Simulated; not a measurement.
# Ti2Ga: one candidate of a structure search

Aim: relax a trial structure of Ti2Ga and see where it ends, then test the end with a random kick.

Computed with an electronic-structure code (DFT PBE, scalar-relativistic, plane waves, PAW, unless a step's input says otherwise).

## 1. The starting structure

It takes space group P6_3/mmc (No. 194, hexagonal). The conventional cell has a = 4.510 Å, b = 4.510 Å, c = 5.500 Å, α = 90.00°, β = 90.00°, γ = 120.00°. Around Ti (site symmetry -6m2) lie 5 Ga at 2.60 to 2.75 Å and 6 Ti at 2.94 Å. Around Ti (site symmetry -3m) lie 8 Ti at 2.75 to 2.94 Å and 6 Ga at 2.94 Å. Ga (site symmetry -6m2) is surrounded by 11 Ti at 2.60 to 2.94 Å.

As a file:

```
Ti Ga
1.0
     4.51000    0.00000    0.00000
    -2.25500    3.90577    0.00000
     0.00000    0.00000    5.50000
Ti Ga
4 2
Direct
  0.33333 0.66667 0.75000
  0.66667 0.33333 0.25000
  0.00000 0.00000 0.00000
  0.00000 0.00000 0.50000
  0.33333 0.66667 0.25000
  0.66667 0.33333 0.75000
```

The start is a polymorph listed in a database, not an invented cell.

## 2. Probe: one point on a coarse mesh

File input.yaml:

```yaml
crystal:
  lattice:
    - [4.50999794, 0.0, 0.0]
    - [-2.25499897, 3.90577279, 0.0]
    - [0.0, 0.0, 5.5]
  atoms:
    - { symbol: Ti, position: [0.33333333, 0.66666667, 0.75] }
    - { symbol: Ti, position: [0.66666667, 0.33333333, 0.25] }
    - { symbol: Ti, position: [0.0, 0.0, 0.0] }
    - { symbol: Ti, position: [0.0, 0.0, 0.5] }
    - { symbol: Ga, position: [0.33333333, 0.66666667, 0.25] }
    - { symbol: Ga, position: [0.66666667, 0.33333333, 0.75] }
basis:
  ecutwfc: 420
kpoints:
  mp_grid: { grid: [6, 6, 4] }
hamiltonian:
  xc: pbe
scf:
  occupations: { method: gaussian, width: 0.1 }
  lower_state_search: "off"
output:
  forces: true
  stress: true
  eigenvalues: true
```

Started as:

```
dft run input.yaml --threads 1 --pin off --max-ram 2560MiB --backend cpu --events-out ev --progress --plain --runs-dir out
```

Output, shortened:

```text
[...]
SCF converged after 7 iterations
Free energy (F): -17567.150452 eV
[...]
E sigma→0 (E₀):  -17567.133434 eV
Entropy (-TS):   -0.034036 eV (-5.673 meV/atom)
Fermi energy:    13.305432 eV
[...]
--- Forces (eV/Å), atoms counted from 1 ---
  atom   1  Ti     0.00000000    -0.00000000     0.00000000
  atom   2  Ti    -0.00000000     0.00000000    -0.00000000
  atom   3  Ti     0.00000000     0.00000000    -0.00000000
  atom   4  Ti     0.00000000     0.00000000     0.00000000
  atom   5  Ga    -0.00000000    -0.00000000     0.00000000
  atom   6  Ga    -0.00000000     0.00000000    -0.00000000
[...]
--- Stress (GPa, compression-positive) ---
        1.022016       0.000000      -0.000000
        0.000000       1.022016       0.000000
       -0.000000       0.000000      -0.566235
  P = ⅓ Tr σ = 0.4926 GPa (4.926 kbar)
--- Band table (eV; the first three rows and the last of 21) ---
[...]
```

Run time: 8.4 s. Hardware: 1 thread of Intel Xeon Platinum 8259CL at 2.50GHz (Skylake/Cascade Lake), shared host; peak memory 0.45 GiB.

From the probe: pressure 0.5 GPa, largest force 0.00 eV/Å, gap on this mesh none (metal). The relaxation goes to the converged mesh at once.

## 3. Spin check on a coarse mesh

File input.yaml:

```yaml
crystal:
  lattice:
    - [4.50999794, 0.0, 0.0]
    - [-2.25499897, 3.90577279, 0.0]
    - [0.0, 0.0, 5.5]
  atoms:
    - { symbol: Ti, position: [0.33333333, 0.66666667, 0.75], spin: 1.0 }
    - { symbol: Ti, position: [0.66666667, 0.33333333, 0.25], spin: 1.0 }
    - { symbol: Ti, position: [0.0, 0.0, 0.0], spin: 1.0 }
    - { symbol: Ti, position: [0.0, 0.0, 0.5], spin: 1.0 }
    - { symbol: Ga, position: [0.33333333, 0.66666667, 0.25] }
    - { symbol: Ga, position: [0.66666667, 0.33333333, 0.75] }
basis:
  ecutwfc: 420
kpoints:
  mp_grid: { grid: [6, 6, 4] }
hamiltonian:
  xc: pbe
scf:
  occupations: { method: gaussian, width: 0.1 }
  lower_state_search: "off"
output:
  forces: true
  stress: true
  eigenvalues: true
  populations: true
magnetization:
  spin_polarized: true
```

Started as:

```
dft run input.yaml --threads 1 --pin off --max-ram 2560MiB --backend cpu --events-out ev --progress --plain --runs-dir out
```

Output, shortened:

```text
[...]
SCF converged after 22 iterations
Magnetization: 0.0000 μB (37.0000 up, 37.0000 down)
Absolute magnetization: 0.0000 μB (∫|ρ↑−ρ↓|, with the PAW one-centre terms)
Spin contamination: 0.0000 ħ² per cell (⟨S²⟩ above its minimum at these occupations)
Per-site moments (μB) at R_I (Å): [(3.0115711992200125e-6, 1.0740875168451294), (3.0115711991781856e-6, 1.0740875168451294), (2.7895017209644406e-6, 1.1343750000000001), (2.78950172091035e-6, 1.1343750000000001), (-2.1390050158792458e-7, 1.0740875168451294), (-2.1390050150775172e-7, [...]
Free energy (F): -17567.150452 eV
[...]
E sigma→0 (E₀):  -17567.133433 eV
Entropy (-TS):   -0.034038 eV (-5.673 meV/atom)
Fermi energy:    13.305423 eV
[...]
--- Forces (eV/Å), atoms counted from 1 ---
  atom   1  Ti    -0.00000000    -0.00000000     0.00000000
  atom   2  Ti    -0.00000000     0.00000000    -0.00000000
  atom   3  Ti     0.00000000    -0.00000000     0.00000000
  atom   4  Ti     0.00000000    -0.00000000     0.00000000
  atom   5  Ga     0.00000000    -0.00000000     0.00000000
  atom   6  Ga     0.00000000     0.00000000    -0.00000000
[...]
--- Stress (GPa, compression-positive) ---
        1.022135       0.000000      -0.000000
        0.000000       1.022135       0.000000
       -0.000000       0.000000      -0.566156
  P = ⅓ Tr σ = 0.4927 GPa (4.927 kbar)
--- Band table (eV; the first three rows and the last of 42) ---
[...]
--- Löwdin populations: 6 sites ---
  site symbol       q [e]    m [muB]
     0     Ti     11.3898     0.0000
     1     Ti     11.3898     0.0000
     2     Ti     11.4655     0.0000
     3     Ti     11.4655     0.0000
     4     Ga     13.9933    -0.0000
     5     Ga     13.9933    -0.0000
  spilling = 0.004089 (of n_electrons = 74.000000)
```

Wall time 35 s (1 thread of Intel Xeon Platinum 8259CL at 2.50GHz (Skylake/Cascade Lake), shared host); peak memory 0.52 GiB.

Site by site:

```csv
atom,Löwdin electrons
Ti1,11.39
Ti2,11.39
Ti3,11.47
Ti4,11.47
Ga5,13.99
Ga6,13.99
```

The Löwdin counts miss 0.30 of the 74 electrons, which the atomic orbitals do not span, so they are no charges.

The same cell is solved with trial moments on Ti. The largest site moment that stays is 0.00 μB and the cell's total 0.00 μB. The workflow keeps spin only above 0.25 μB on a site, so the next run goes without spin.

## 4. Relaxation on the finer mesh

File input.yaml:

```yaml
crystal:
  lattice:
    - [4.50999794, 0.0, 0.0]
    - [-2.25499897, 3.90577279, 0.0]
    - [0.0, 0.0, 5.5]
  atoms:
    - { symbol: Ti, position: [0.33333333, 0.66666667, 0.75] }
    - { symbol: Ti, position: [0.66666667, 0.33333333, 0.25] }
    - { symbol: Ti, position: [0.0, 0.0, 0.0] }
    - { symbol: Ti, position: [0.0, 0.0, 0.5] }
    - { symbol: Ga, position: [0.33333333, 0.66666667, 0.25] }
    - { symbol: Ga, position: [0.66666667, 0.33333333, 0.75] }
basis:
  ecutwfc: 420
kpoints:
  mp_grid: { grid: [12, 12, 8] }
hamiltonian:
  xc: pbe
scf:
  occupations: { method: gaussian, width: 0.1 }
output:
  forces: true
  stress: true
  eigenvalues: true
relax:
  adjacent_minimum: "off"
  f_tol: 0.01
  max_steps: 80
  cell: { stress_tol: 0.05 }
```

Started as:

```
dft run input.yaml --threads 1 --pin off --max-ram 2560MiB --backend cpu --events-out ev --progress --plain --runs-dir out
```

Output, shortened:

```text
Warning: RAYON_NUM_THREADS=1 ignored (pool sized by the plan → 1); use --threads N
[...]
Pseudopotentials: kind: paw
Pseudopotential: Ti, paw, valence charge 12, recommended cutoff 420 eV (normal), Ti.paw
Pseudopotential: Ga, paw, valence charge 13, recommended cutoff 420 eV (normal), Ga.paw
Functional definition: PBE
[...]
Crystal: 6 atoms, lattice volume = 96.883 Å³
Basis set: ecut = 420 eV, 1873 PW (Γ), exchange–correlation on 64×64×80 points (8 copies of the dense FFT grid, shifted against one another)
Bands: 45, of which v1, the nominal top of the filled ones, is band 37 counted from 1 (36 counted from 0)
Symmetry: 24 space group operations
Space group: P63/mmc (ITA 194), of the structure as read, at distance tolerance 4.6e-5 Å
k-points: 95 of 1152
[...]
SCF iter   1: F=—  HF=-17567.148976 eV  |F-HF|=—  |Δ(HF+E_count)|=         —  Δρ=8.06e-3  dr2=9.96e-2  ethr=1.77e-3  ⟨swp⟩=5.9  Hψ=16897  notcnv=0
[...]
--- Relaxed structure (4 steps of the walk, 4 accepted, 1 SCFs on fresh bases) ---
  F+E_penalty+E_count = -17567.14566796 eV   max|allowed force component| = 3.469e-17 eV/Å   (the final SCF, on the basis selected at the relaxed cell)
  cell:  # Å, volume = 97.2063 Å³
    - [4.530245264677471, -1.1347131212265121e-33, 6.303961784591728e-35]
    - [-2.2651226323387355, 3.9233074845848477, 1.3226192257532316e-34]
    - [3.4594928021149704e-34, -7.687761782477718e-35, 5.469153774851172]
  atoms:
    - { symbol: Ti, position: [0.3333333333333333, 0.6666666666666666, 0.7499999999999999] }
    - { symbol: Ti, position: [0.6666666666666666, 0.3333333333333333, 0.24999999999999997] }
    - { symbol: Ti, position: [-8.392711135063525e-35, 1.185661724590926e-35, -1.4483990190980393e-35] }
    - { symbol: Ti, position: [4.449506351500336e-35, -1.7549505670840387e-36, 0.49999999999999994] }
    - { symbol: Ga, position: [0.3333333333333333, 0.6666666666666666, 0.24999999999999997] }
    - { symbol: Ga, position: [0.6666666666666666, 0.3333333333333333, 0.7499999999999999] }
```

Wall time 3.1 min (1 thread of Intel Xeon Platinum 8259CL at 2.50GHz (Skylake/Cascade Lake), shared host); peak memory 0.66 GiB.

The steps of the relaxation:

| step | energy from step 1 (eV/cell) | largest force component (eV/Å) | pressure (GPa) | volume (Å³) |
| --- | --- | --- | --- | --- |
| 1 | 0.0000 | 0.0000 | 0.51 | 96.88 |
| 2 | -0.0038 | 0.0000 | -0.32 | 97.46 |
| 3 | -0.0041 | 0.0000 | 0.04 | 97.17 |
| 4 | -0.0041 | 0.0000 | 0.00 | 97.21 |
| 5 | -0.0041 | 0.0000 | 0.00 | 97.21 |

Step 1 is the start. Step 5 repeats the geometry before it on a plane-wave basis chosen anew for that cell, so its energy need not be comparable with the rows above.

|  | before | after | change |
| --- | --- | --- | --- |
| a (Å) | 4.510 | 4.530 | +0.4 % |
| b (Å) | 4.510 | 4.530 | +0.4 % |
| c (Å) | 5.500 | 5.469 | -0.6 % |
| volume (Å³/atom) | 16.15 | 16.20 | +0.3 % |
| shortest distance (Å) | 2.604 | 2.616 | +0.4 % |
| space group (0.01 Å) | P6_3/mmc | P6_3/mmc | same |

Forces and stress were held to the start's 24 operations: a distortion of lower symmetry was not tested.

## 5. Variant: occupations.method tetrahedron, n_extra_bands 8, width left out

File input.yaml:

```yaml
crystal:
  lattice:
    - [4.5302452647, 0.0, 0.0]
    - [-2.2651226323, 3.9233074846, 0.0]
    - [0.0, 0.0, 5.4691537749]
  atoms:
    - { symbol: Ti, position: [0.3333333333, 0.6666666667, 0.75] }
    - { symbol: Ti, position: [0.6666666667, 0.3333333333, 0.25] }
    - { symbol: Ti, position: [0.0, 0.0, 0.0] }
    - { symbol: Ti, position: [0.0, 0.0, 0.5] }
    - { symbol: Ga, position: [0.3333333333, 0.6666666667, 0.25] }
    - { symbol: Ga, position: [0.6666666667, 0.3333333333, 0.75] }
basis:
  ecutwfc: 420
kpoints:
  mp_grid: { grid: [12, 12, 8] }
hamiltonian:
  xc: pbe
scf:
  occupations: { method: tetrahedron }
  n_extra_bands: 8
output:
  forces: true
  eigenvalues: true
  stress: true
```

Started as:

```
dft run input.yaml --threads 1 --pin off --max-ram 2560MiB --backend cpu --events-out ev --progress --plain --runs-dir out
```

Output, shortened:

```text
Warning: output.forces, output.stress, relax.cell or npt_langevin: where a Kohn–Sham band that disperses or a degenerate level is filled in part under the method tetrahedron, the forces or the stress that this run publishes need not agree with its energy (scf.occupations.method in the [...]
Warning: RAYON_NUM_THREADS=1 ignored (pool sized by the plan → 1); use --threads N
scf.n_extra_bands = 8 over 37 filled bands (N_el = 74.0): the run solves 45 bands
[...]
Pseudopotentials: kind: paw
Pseudopotential: Ti, paw, valence charge 12, recommended cutoff 420 eV (normal), Ti.paw
Pseudopotential: Ga, paw, valence charge 13, recommended cutoff 420 eV (normal), Ga.paw
Functional definition: PBE
[...]
Crystal: 6 atoms, lattice volume = 97.206 Å³
Basis set: ecut = 420 eV, 1873 PW (Γ), exchange–correlation on 64×64×80 points (8 copies of the dense FFT grid, shifted against one another)
Bands: 45, of which v1, the nominal top of the filled ones, is band 37 counted from 1 (36 counted from 0)
Symmetry: 24 space group operations
[...]
SCF converged after 8 iterations
Stability not checked: this state was not tested for a lower state beside it, because cold or Methfessel-Paxton smearing, or corrected tetrahedra, fill the levels in a way that the test cannot read (fill_not_monotonic; see scf.lower_state_search)
Free energy (F): -17567.126976 eV
[...]
E sigma→0 (E₀):  -17567.126976 eV
Entropy (-TS):   -0.000477 eV (-0.079 meV/atom)
Fermi energy:    13.279857 eV
[...]
--- Forces (eV/Å), atoms counted from 1 ---
  atom   1  Ti     0.00000000    -0.00000000     0.00000000
  atom   2  Ti    -0.00000000     0.00000000    -0.00000000
  atom   3  Ti    -0.00000000     0.00000000    -0.00000000
  atom   4  Ti    -0.00000000    -0.00000000     0.00000000
  atom   5  Ga     0.00000000    -0.00000000    -0.00000000
  atom   6  Ga    -0.00000000     0.00000000     0.00000000
[...]
--- Stress (GPa, compression-positive) ---
       -0.164411       0.000000      -0.000000
        0.000000      -0.164411       0.000000
       -0.000000       0.000000       0.214918
  P = ⅓ Tr σ = -0.0380 GPa (-0.380 kbar)
--- Band table (eV; the first three rows and the last of 95) ---
[...]
```

Wall time 33 s (1 thread of Intel Xeon Platinum 8259CL at 2.50GHz (Skylake/Cascade Lake), shared host); peak memory 0.62 GiB.

| run | ending | energy change | pressure (GPa) | gap (eV) | force (eV/Å) | cycles | time |
| --- | --- | --- | --- | --- | --- | --- | --- |
| step 4 | converged | 0 | 0.0 | 0.00 | 0.00 | - | 3.1 min |
| variant | converged | +0.1 meV/atom (σ→0) | 0.0 | 0.00 | 0.00 | 8 | 33 s |

Changing the smearing leaves the energy as it was (+0.1 meV/atom).

## 6. Kick test: the unmoved cell on a coarse mesh

File input.yaml:

```yaml
crystal:
  lattice:
    - [-4.5302452647, 0.0, 0.0]
    - [0.0, 0.0, -5.4691537749]
    - [0.0, -7.8466149692, 0.0]
  atoms:
    - { symbol: Ti, position: [1.0, 0.25, 0.6666666667] }
    - { symbol: Ti, position: [0.5, 0.25, 0.1666666667] }
    - { symbol: Ti, position: [0.5, 0.75, 0.8333333333] }
    - { symbol: Ti, position: [1.0, 0.75, 0.3333333333] }
    - { symbol: Ti, position: [0.0, 1.0, 1.0] }
    - { symbol: Ti, position: [0.5, 1.0, 0.5] }
    - { symbol: Ti, position: [0.5, 0.5, 0.5] }
    - { symbol: Ti, position: [1.0, 0.5, 0.0] }
    - { symbol: Ga, position: [1.0, 0.75, 0.6666666667] }
    - { symbol: Ga, position: [0.5, 0.75, 0.1666666667] }
    - { symbol: Ga, position: [0.5, 0.25, 0.8333333333] }
    - { symbol: Ga, position: [1.0, 0.25, 0.3333333333] }
basis:
  ecutwfc: 420
kpoints:
  mp_grid: { grid: [6, 4, 4] }
hamiltonian:
  xc: pbe
scf:
  occupations: { method: gaussian, width: 0.2 }
  lower_state_search: "off"
output:
  forces: true
  stress: true
  eigenvalues: true
```

Started as:

```
dft run input.yaml --threads 1 --pin off --max-ram 2560MiB --backend cpu --events-out ev --progress --plain --runs-dir out
```

Output, shortened:

```text
[...]
SCF converged after 8 iterations
Free energy (F): -35134.411302 eV
[...]
E sigma→0 (E₀):  -35134.269633 eV
Entropy (-TS):   -0.283339 eV (-23.612 meV/atom)
Fermi energy:    13.272483 eV
[...]
--- Forces (eV/Å), atoms counted from 1 ---
  atom   1  Ti     0.00000000     0.00234945     0.00000000
  atom   2  Ti     0.00000000     0.00234945     0.00000000
  atom   3  Ti    -0.00000000    -0.00234945    -0.00000000
  atom   4  Ti    -0.00000000    -0.00234945    -0.00000000
  atom   5  Ti     0.00000000    -0.00000000    -0.00000000
  atom   6  Ti     0.00000000    -0.00000000    -0.00000000
  atom   7  Ti    -0.00000000     0.00000000    -0.00000000
  atom   8  Ti     0.00000000     0.00000000    -0.00000000
[...]
--- Stress (GPa, compression-positive) ---
        0.190283       0.000000       0.000000
        0.000000       0.174253       0.000000
        0.000000       0.000000       0.032849
  P = ⅓ Tr σ = 0.1325 GPa (1.325 kbar)
--- Band table (eV; the first three rows and the last of 36) ---
[...]
```

Wall time 42 s (1 thread of Intel Xeon Platinum 8259CL at 2.50GHz (Skylake/Cascade Lake), shared host); peak memory 0.77 GiB.

The cell holds 12 atoms, 2 times the relaxed one.

[end of part 1 of 2]
